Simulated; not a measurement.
**YCu: how the settings move a single-point run**

How sensitive is a single-point run of YCu to its settings? A reference run comes first, then one run with altered input.

Method: reference: DFT, PBEsol, PAW with the program's default frozen-core files, scalar-relativistic; levels and slopes on a fine mesh, independent-particle optical spectra.

1 further run of the same task is left out (it didn't finish).

### Step 1. The system as given

It takes space group Pm-3m (No. 221, cubic). The conventional cell has a = 3.427 Å, b = 3.427 Å, c = 3.427 Å, α = 90.00°, β = 90.00°, γ = 90.00°. Around Y (site symmetry m-3m) lie 8 Cu at 2.97 Å. Cu (site symmetry m-3m) has 8 Y at 2.97 Å as nearest neighbours.

Structure file:

```
CELL_PARAMETERS angstrom
3.42729 0.00000 0.00000
0.00000 3.42729 0.00000
0.00000 0.00000 3.42729
ATOMIC_POSITIONS crystal
Y 0.00000 0.00000 0.00000
Cu 0.50000 0.50000 0.50000
```

### Step 2. The reference run

The input, input.yaml:

```yaml
crystal:
  lattice:
    - [3.42728658994, 0.0, 0.0]
    - [0.0, 3.42728658994, 0.0]
    - [0.0, 0.0, 3.42728658994]
  atoms:
    - { symbol: "Y", position: [0.0, 0.0, 0.0] }
    - { symbol: Cu, position: [0.5, 0.5, 0.5] }
kpoints:
  mp_grid: { grid: [10, 10, 10] }
scf:
  occupations: { method: fermi_dirac, width: 0.05 }
hamiltonian:
  xc: pbesol
  pseudopotentials: { kind: paw }
output:
  forces: true
  stress: true
  eigenvalues: true
  eigenstates:
    nscf_kmesh: { grid: [16, 16, 16] }
    de_dk: true
    e_range: [-14, 14]
  optics:
    e_range: [0, 20]
    de: 0.2
    sigma: 0.2
    bands: { spectra_wanted_up_to: 20 }
    nscf_kmesh: { grid: [16, 16, 16] }
    drude_damping: 0.05
checkpoint:
  write: ck
  write_wavefunctions: false
```

Command:

```sh
dft run input.yaml --threads 1 --pin off --max-ram 3072MiB --backend cpu --events-out ev --progress --plain --runs-dir out
```

From the output:

```text
[...]
Basis set: ecut = 420 eV, 751 PW (Γ), exchange–correlation on 48×48×48 points (8 copies of the dense FFT grid, shifted against one another)
[...]
k-points: 56 of 1000
[...]
SCF iter   1: F=—  HF=-10384.305015 eV  |F-HF|=—  |Δ(HF+E_count)|=         —  Δρ=1.44e-2  dr2=5.15e-2  ethr=1.77e-3  ⟨swp⟩=5.6  Hψ=4459  notcnv=0
preconditioner: auto → Resta (q_TF=auto, 2.598 Å⁻¹)  ε∞=6.6  [insulator: Δε(μ)=0.122 eV  Ē_g=11.086 eV  σ=0.050 eV  W_gap=0.54  n_scr=18 (ndim 8)  ℏωp=26.2 eV  f_vac=0.000  D(μ)=0.98/eV (n_scr^D=6)  ε∞_Penn≈6.6]
SCF iter   2: F=—  HF=-10384.297967 eV  |F-HF|=—  |Δ(HF+E_count)|=   7.05e-3  Δρ=1.32e-3  dr2=5.36e-4  ethr=1.72e-4  ⟨swp⟩=2.0  Hψ=2064  notcnv=0
[...]
SCF iter   7: F=—  HF=-10384.297450 eV  |F-HF|=—  |Δ(HF+E_count)|=  3.33e-10  Δρ=1.32e-6  dr2=5.52e-10  ethr=8.44e-11  ⟨swp⟩=2.0  Hψ=1849  notcnv=0
SCF iter   8: F=-10384.297450 eV  HF=-10384.297450 eV  |F-HF|=5.46e-12  |Δ(HF+E_count)|=  1.58e-10  Δρ=1.63e-7  dr2=8.34e-12  ethr=1.00e-12  ⟨swp⟩=4.1  Hψ=5030  notcnv=0
[...]
SCF converged after 8 iterations
Free energy (F): -10384.297450 eV
[...]
E sigma→0 (E₀):  -10384.293136 eV
[...]
Fermi energy:    12.658205 eV
[...]
  P = ⅓ Tr σ = 0.0020 GPa (0.020 kbar)
[...]
```

Wall time 51 s (1 thread of Intel Xeon Platinum 8488C (Sapphire Rapids), shared host); peak memory 1.2 GiB.

### Step 3. The same system, input altered

input.yaml: that of step 2 with these lines changed.

```diff
@@ -12,2 +12,4 @@
   occupations: { method: fermi_dirac, width: 0.05 }
+  initial_density: { chi_scale: 0.3 }
+  convergence: { dr2_threshold: 0.0001 }
 hamiltonian:
@@ -33 +35,3 @@
   write_wavefunctions: false
+basis:
+  xc_grid: 1
```

Command:

```sh
dft run input.yaml --threads 1 --pin off --max-ram 3072MiB --backend cpu --events-out ev --progress --plain --runs-dir out
```

Standard output:

```text
Warning: scf.convergence.dr2_threshold = 1e-4 eV is looser than this run's default, which is 1e-7 eV or tighter. The error in the forces grows as the threshold's square root, so leave the key out unless less accurate forces are enough
Warning: scf.convergence.dr2_threshold = 1e-4 eV is looser than 1e-11 eV, the default for `output.eigenstates.de_dk` on PAW and all-electron files: empty levels that such a close leaves unsettled can have slopes far off; leave scf.convergence.dr2_threshold unset, or set it to the tightest value that every SCF of the run reaches
Warning: output.stress: scf.convergence.dr2_threshold = 1e-4 eV is looser than the 2e-10 eV advised for a printed stress (1e-10 eV for each atom of the cell: 2). What an SCF threshold leaves in a stress goes as its square root, and in the free energy as the threshold itself, and one threshold admits the most on a small cell: of the crystals measured, under no hybrid functional and no lock of the moments, on runs that ended without the residual-converged pass, on stresses that held no estimate of that error, the worst erred by over 100 MPa in a component at 1e-7 eV an atom and by under 5 at 1e-10. Set scf.convergence.dr2_threshold to 2e-10 eV or tighter. The threshold is an SCF's pass mark: one that does not reach it within its budget of iterations ends unconverged, or closes short of it on a stop that the run arms, and scf.convergence.dr2_threshold's page says what that costs each kind of run
Engine: dft
Pseudopotentials: kind: paw
Pseudopotential: Y, paw, valence charge 11, recommended cutoff 420 eV (normal), Y.paw
Pseudopotential: Cu, paw, valence charge 19, recommended cutoff 420 eV (normal), Cu.paw
Functional definition: PBEsol
  exchange = pbesol_x
  correlation = pbesol_c
Crystal: 2 atoms, lattice volume = 40.258 Å³
Basis set: ecut = 420 eV, 751 PW (Γ)
Bands: 19, of which v1, the nominal top of the filled ones, is band 15 counted from 1 (14 counted from 0)
Symmetry: 48 space group operations
Space group: Pm-3m (ITA 221), of the structure as read, at distance tolerance 3.4e-5 Å
k-points: 56 of 1000
Non-local potential: Y, projectors of the file, l = 0: 3, l = 1: 2, l = 2: 2, l = 3: 1
Non-local potential: Cu, projectors of the file, l = 0: 3, l = 1: 2, l = 2: 3, l = 3: 1
PAW form: soft (Blöchl's): semilocal exchange-correlation on the pseudo side does not see the compensation charge
PAW frozen core: Y, regenerated for the run's functional, and the local potential with it (the file was generated under x = pbe(κ = 0.804, μ = 0.2195149727645171), c = pbe(β = 0.06672455060314922))
PAW frozen core: Cu, regenerated for the run's functional, and the local potential with it (the file was generated under x = pbe(κ = 0.804, μ = 0.2195149727645171), c = pbe(β = 0.06672455060314922))
PAW one-centre angular grid: Y, 590 points (default); XC on 64 Gauss nodes
PAW one-centre angular grid: Cu, 590 points (default); XC on 64 Gauss nodes
Initial density: superposition of atomic densities (chi_scale 0.3, normalization cell, long waves kept (reshape's long-wave potential 0.00 eV rms))
Initial wavefunctions: pseudopotential atomic-orbital guess
Functional: x = pbesol(κ = 0.804, μ = 0.12345679012345678), c = pbesol(β = 0.046)
SCF iter   1: F=—  HF=-10433.704804 eV  |F-HF|=—  |Δ(HF+E_count)|=         —  Δρ=1.49e0  dr2=8.61e2  ethr=3.10e-3  ⟨swp⟩=5.4  Hψ=4475  notcnv=0
preconditioner: auto → Kerker (q_TF=auto, 2.598 Å⁻¹)  [metal: Δε(μ)=0.020 eV  Ē_g=5.617 eV  σ=0.050 eV  W_gap=0.10  n_scr=18 (ndim 8)  ℏωp=21.9 eV  f_vac=0.000  D(μ)=3.82/eV (n_scr^D=56)]
SCF iter   2: F=—  HF=-10388.316473 eV  |F-HF|=—  |Δ(HF+E_count)|=    4.54e1  Δρ=2.00e-1  dr2=6.32e0  ethr=3.10e-3  ⟨swp⟩=3.8  Hψ=3809  notcnv=0
SCF iter   3: F=—  HF=-10384.185705 eV  |F-HF|=—  |Δ(HF+E_count)|=    4.13e0  Δρ=6.29e-2  dr2=2.65e0  ethr=3.10e-3  ⟨swp⟩=3.1  Hψ=3060  notcnv=0
SCF iter   4: F=—  HF=-10384.300905 eV  |F-HF|=—  |Δ(HF+E_count)|=   1.15e-1  Δρ=4.03e-2  dr2=1.10e0  ethr=3.10e-3  ⟨swp⟩=2.0  Hψ=2069  notcnv=0
SCF iter   5: F=—  HF=-10384.310713 eV  |F-HF|=—  |Δ(HF+E_count)|=   9.81e-3  Δρ=8.48e-3  dr2=4.73e-2  ethr=3.10e-3  ⟨swp⟩=2.1  Hψ=1723  notcnv=0
SCF iter   6: F=—  HF=-10384.302413 eV  |F-HF|=—  |Δ(HF+E_count)|=   8.30e-3  Δρ=5.63e-3  dr2=2.09e-2  ethr=1.58e-4  ⟨swp⟩=2.0  Hψ=2088  notcnv=0
SCF iter   7: F=—  HF=-10384.299463 eV  |F-HF|=—  |Δ(HF+E_count)|=   2.95e-3  Δρ=5.25e-3  dr2=1.16e-2  ethr=6.98e-5  ⟨swp⟩=2.6  Hψ=1641  notcnv=0
SCF iter   8: F=—  HF=-10384.297994 eV  |F-HF|=—  |Δ(HF+E_count)|=   1.47e-3  Δρ=2.62e-3  dr2=3.08e-3  ethr=3.87e-5  ⟨swp⟩=1.0  Hψ=1065  notcnv=0
SCF iter   9: F=—  HF=-10384.297515 eV  |F-HF|=—  |Δ(HF+E_count)|=   4.80e-4  Δρ=8.97e-4  dr2=3.78e-4  ethr=1.03e-5  ⟨swp⟩=1.4  Hψ=1121  notcnv=0
SCF iter  10: F=-10384.297447 eV  HF=-10384.297449 eV  |F-HF|=1.72e-6  |Δ(HF+E_count)|=   6.58e-5  Δρ=7.68e-5  dr2=2.34e-6  ethr=3.33e-7  ⟨swp⟩=5.1  Hψ=5194  notcnv=0
SCF 1 converged in 10 iterations: F = -10384.297447 eV  dr2 = 2.34e-6
NSCF: frozen V_eff on 165 k-points
Optics k sum: 0 of 165 k-points
[...]
NSCF: frozen V_eff on 165 k-points
output.optics: what the bands over the 41 summed would add to eps1, eps2 and the energy-loss function is held between a lower and an upper bound (7 Lanczos steps). eps1, eps2 and their loss function (loss_summed_bands) are given on every row as the summed bands alone make them. Along an axis, on a row where the two bounds hold the loss function to about 1 % of the greater of itself and 0.5 % of |1/eps|, its cell (loss_completed) is given, with the completed eps1 and eps2 that it is formed of (a cell that is left empty reads nan in the table and null in the record). The two bounds hold it so along every axis on all 100 rows up to 20.000 eV. The run works to bound the rows up to 20.000 eV and no higher ones: a peak of the loss function over that energy may be left empty with no warning. To have the run work for it, set output.optics.bands.spectra_wanted_up_to to a higher energy. perfect_screening_sum, loss_f_sum_n_eff and, beside carriers, perfect_screening_limit are those of loss_summed_bands: over the bounded function the two sums would run over rows that are not all bounded, and lack what the bands left out lay past the top of the energy grid. Bounded is said of the bands left out alone, which are those that the basis at basis.ecutwfc holds: it says nothing of that cutoff, of the k-point mesh, of what the sum inside its cells errs by (eps2_relative_error), of the factors of all_electron_strengths, nor of how far the SCF is converged. The bands left out are taken at the k-points, and what their mean over the points' cells stands off that by is in neither bound: the run's estimate of it, which the test of a row counts in, is 0.02 % of |eps| at the most among the values given; where the mean stood off by over 0.5 % the points' spread read 0.1 to 3 times that
SCF converged after 10 iterations
Free energy (F): -10384.297447 eV
Harris-Foulkes:  -10384.297449 eV  (|F-HF|=1.72e-6)
Internal energy: -10384.288817 eV  (E = F + TS)
E sigma→0 (E₀):  -10384.293132 eV
Entropy (-TS):   -0.008630 eV (-4.315 meV/atom)
Fermi energy:    12.658398 eV
--- Per-component energies (eV) ---
  E_band       = -524.833594
  E_kinetic    = 606.266512
  E_local      = -5633.099001  (includes V_loc(G=0)·N_el)
  E_nonlocal   = 440.029390
  E_hartree    = 2438.249074
  E_xc         = -261.295723
  E_vxc        = -314.276267  (∫ρ·V_xc dr)
  E_paw        = -4397.689892  (= ΣΔE_a)
  E_vpaw       = -500.372737  (= ΣTr[D̂ρ^β])
  E_aug_tail   = 0.000216  (compensation charges beyond the density's cutoff)
  E_ewald      = -3577.104368
  E_core_change = 0.354975  (= ΣΔE_core)
  E_smearing   = -0.008630  (= −TS)
  E_closure    = 0.000000  (closes the sum)
  Σ components = -10384.297447   (vs F -10384.297447, Δ=0.00e0)
--- Forces (eV/Å), atoms counted from 1 ---
  atom   1  Y     -0.00000000    -0.00000000    -0.00000000
  atom   2  Cu     0.00000000    -0.00000000    -0.00000000
  max |Σ_I F_I| component: 7.03e-29 eV/Å
--- Stress (GPa, compression-positive) ---
        0.002539       0.000000       0.000000
        0.000000       0.002539      -0.000000
        0.000000      -0.000000       0.002539
  P = ⅓ Tr σ = 0.0025 GPa (0.025 kbar)
--- Band table (eV; the first three rows and the last of 56) ---
  k-point 0: bands = ["-99.8535", "-57.3667", "-57.3667", "-57.3667", "-29.7763", "-9.6042", "-9.6042", "-9.6042", "6.0759", "8.9898", "8.9898", "9.7739", "9.7739", "9.7739", "13.1712", "13.1712", "17.6152", "17.6152", "17.6152"]
  k-point 1: bands = ["-99.8535", "-57.3668", "-57.3667", "-57.3667", "-29.7724", "-9.6552", "-9.6001", "-9.6001", "6.2470", "9.0268", "9.0444", "9.7681", "9.7681", "9.7818", "13.1590", "13.1837", "16.8723", "16.8723", "17.6128"]
  k-point 2: bands = ["-99.8535", "-57.3671", "-57.3667", "-57.3667", "-29.7623", "-9.7861", "-9.5892", "-9.5892", "6.7373", "9.1270", "9.1816", "9.7538", "9.7538", "9.8024", "13.0383", "13.1247", "15.9031", "15.9031", "17.6066"]
  k-point 55: bands = ["-99.8535", "-57.3677", "-57.3677", "-57.3677", "-29.6587", "-9.9665", "-9.9665", "-9.9665", "9.5348", "9.5348", "9.5348", "10.0867", "10.0867", "10.9382", "10.9382", "10.9382", "14.3233", "19.1190", "19.1190"]
--- Fermi surface from the table of eigenstates, both spin states counted (twice the sheets' area in a run without spin) ---
  How far the three rows differ hints at the mesh's error and does not bound it.
  reading                E - E_F (eV)   area (Å⁻²)  resistivity times mean free path along x, y, z (Ω·m²), under one mean free path over the surface
  by tetrahedra                0.0273       26.909  1.1361e-15  1.1361e-15  1.1361e-15
  by the states' slopes        0.0485       27.290  1.1202e-15  1.1202e-15  1.1202e-15
  on every second point       -0.0113       25.596  1.1944e-15  1.1944e-15  1.1944e-15
```

Wall time 53 s (1 thread of Intel Xeon Platinum 8488C (Sapphire Rapids), shared host); peak memory 1.2 GiB.

### Step 4. A look at that input

The run converged and reported no error, with warnings (force scf threshold loose, optics on partly filled bands, settled levels scf threshold loose). Its log warns: «scf.convergence.dr2_threshold = 1e-4 eV is looser than this run's default, which is 1e-7 eV or tighter. The error in the forces grows as the threshold's square root ...»

In the input, scf.convergence.dr2_threshold is 0.0001. With so loose a criterion, "converged" says little: forces and stress carry the leftover error to first order.

The way back: delete scf.convergence.dr2_threshold (the default then holds).

Changing the start, convergence setting and numerical grids hardly moves the energy: 0.0 meV/atom.

### Step 5. Side by side

| run | ending | energy change | pressure (GPa) | gap (eV) | force (eV/Å) | cycles | time |
| --- | --- | --- | --- | --- | --- | --- | --- |
| reference | converged | 0 | 0.0 | 0.00 | 0.00 | - | 51 s |
| 1: chi_scale 0.3, dr2_threshold 0.0001, xc_grid 1 | converged | 0.0 meV/atom | 0.0 | 0.00 | 0.00 | 10 | 53 s |

Residual by cycle in the longest SCF loop of each run; runs are numbered as in the table. The quantity is the density residual dr2, in eV.

| cycle | reference | run 1 |
| --- | --- | --- |
| 1 | 0.0515 | 861 |
| 2 | 5.4e-4 | 6.32 |
| 3 | 7.0e-4 | 2.65 |
| 4 | 9.7e-6 | 1.1 |
| 5 | 5.1e-7 | 0.0473 |
| 6 | 2.5e-8 | 0.0209 |
| 7 | 5.5e-10 | 0.0116 |
| 8 | 8.3e-12 | 0.00308 |
| 9 | - | 3.8e-4 |
| 10 | - | 2.3e-6 |

**Reading.** Changing the start, convergence setting and numerical grids leaves the energy as it was (0.0 meV/atom).
